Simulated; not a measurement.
# Ionisation of B⁺: one atom, several choices of functional

How much does the choice of functional matter for taking an electron from B⁺? Both B⁺ ([He] 2s2) and B²⁺ ([He] 2s1) are run for each choice.

The numbers are computed with a radial shooting solver on a logarithmic mesh, Libxc functionals (non-relativistic Kohn-Sham, spin-polarised, spherical densities, point nucleus; open shells are filled with parallel spins first), except any that are marked as measured or tabulated.

2 further runs of the same task are left out: 2 that didn't finish.

### Step 1. The system

| Quantity | Value |
| --- | --- |
| element | boron (Z = 5) |
| charge | +1 |
| electrons | 4 |
| configuration | [He] 2s2 |
| ion | B²⁺, [He] 2s1 |
| choices | r2SCAN; Wu-Cohen GGA; exchange-only LDA; exchange-only r2SCAN; HCTH/407 |

Outer shells as boxes (Hund's rule):

B⁺
```
[He] core
2s [↑↓]
```

B²⁺
```
[He] core
2s [↑ ]
```

### Step 2. r2SCAN: B⁺

Settings of this run:

```text
Z 5
configuration [He] 2s2
relativity non-relativistic
functional r2scan,r2scan
spin polarised
nucleus point
```

### Step 3. r2SCAN: B²⁺

Settings of this run:

```text
Z 5
configuration [He] 2s1
relativity non-relativistic
functional r2scan,r2scan
spin polarised
nucleus point
```

### Step 4. Wu-Cohen GGA: B⁺

Settings of this run:

```text
Z 5
configuration [He] 2s2
relativity non-relativistic
functional wc,pbe
spin polarised
nucleus point
```

### Step 5. Wu-Cohen GGA: B²⁺

Settings of this run:

```text
Z 5
configuration [He] 2s1
relativity non-relativistic
functional wc,pbe
spin polarised
nucleus point
```

### Step 6. exchange-only LDA: B⁺

Settings of this run:

```text
Z 5
configuration [He] 2s2
relativity non-relativistic
functional lda,
spin polarised
nucleus point
```

### Step 7. exchange-only LDA: B²⁺

Settings of this run:

```text
Z 5
configuration [He] 2s1
relativity non-relativistic
functional lda,
spin polarised
nucleus point
```

### Step 8. exchange-only r2SCAN: B⁺

Settings of this run:

```text
Z 5
configuration [He] 2s2
relativity non-relativistic
functional r2scan,
spin polarised
nucleus point
```

### Step 9. exchange-only r2SCAN: B²⁺

Settings of this run:

```text
Z 5
configuration [He] 2s1
relativity non-relativistic
functional r2scan,
spin polarised
nucleus point
```

### Step 10. HCTH/407: B⁺

Settings of this run:

```text
Z 5
configuration [He] 2s2
relativity non-relativistic
functional hcth_407
spin polarised
nucleus point
```

### Step 11. HCTH/407: B²⁺

Settings of this run:

```text
Z 5
configuration [He] 2s1
relativity non-relativistic
functional hcth_407
spin polarised
nucleus point
```

Before running it: what results should come out? Wanted: for each run, functional; E(B⁺); Δ-SCF; −ε(HOMO); <r> HOMO; error.

The runs gave:

```
          functional  E(B⁺) (hartree)  Δ-SCF (eV)  −ε(HOMO) (eV)  <r> HOMO (bohr)  error (eV)
              r2SCAN        -24.31621      24.260         19.726            1.787       -0.89
        Wu-Cohen GGA        -24.22097      24.419         19.410            1.782       -0.74
   exchange-only LDA        -23.78597      22.856         18.149            1.807       -2.30
exchange-only r2SCAN        -24.22545      23.225         19.096            1.799       -1.93
            HCTH/407        -24.33381      25.024         19.685            1.784       -0.13
```

**Reading.** The NIST Atomic Spectra Database lists 25.155 eV (measured). The smallest miss is that of HCTH/407 (-0.13 eV), the largest that of exchange-only LDA (-2.30 eV). The ionisation energies span 2.17 eV, the total energies of B⁺ 14.9 eV: most of the change in the total cancels in the difference.

**Sources of the measured values.**

NIST Atomic Spectra Database reports: ionisation energy of B⁺ 25.1548 eV.

Timing: 10 timed runs behind this took 0.05 to 0.09 s of wall time each (median 0.08 s), on one thread (processor not recorded).
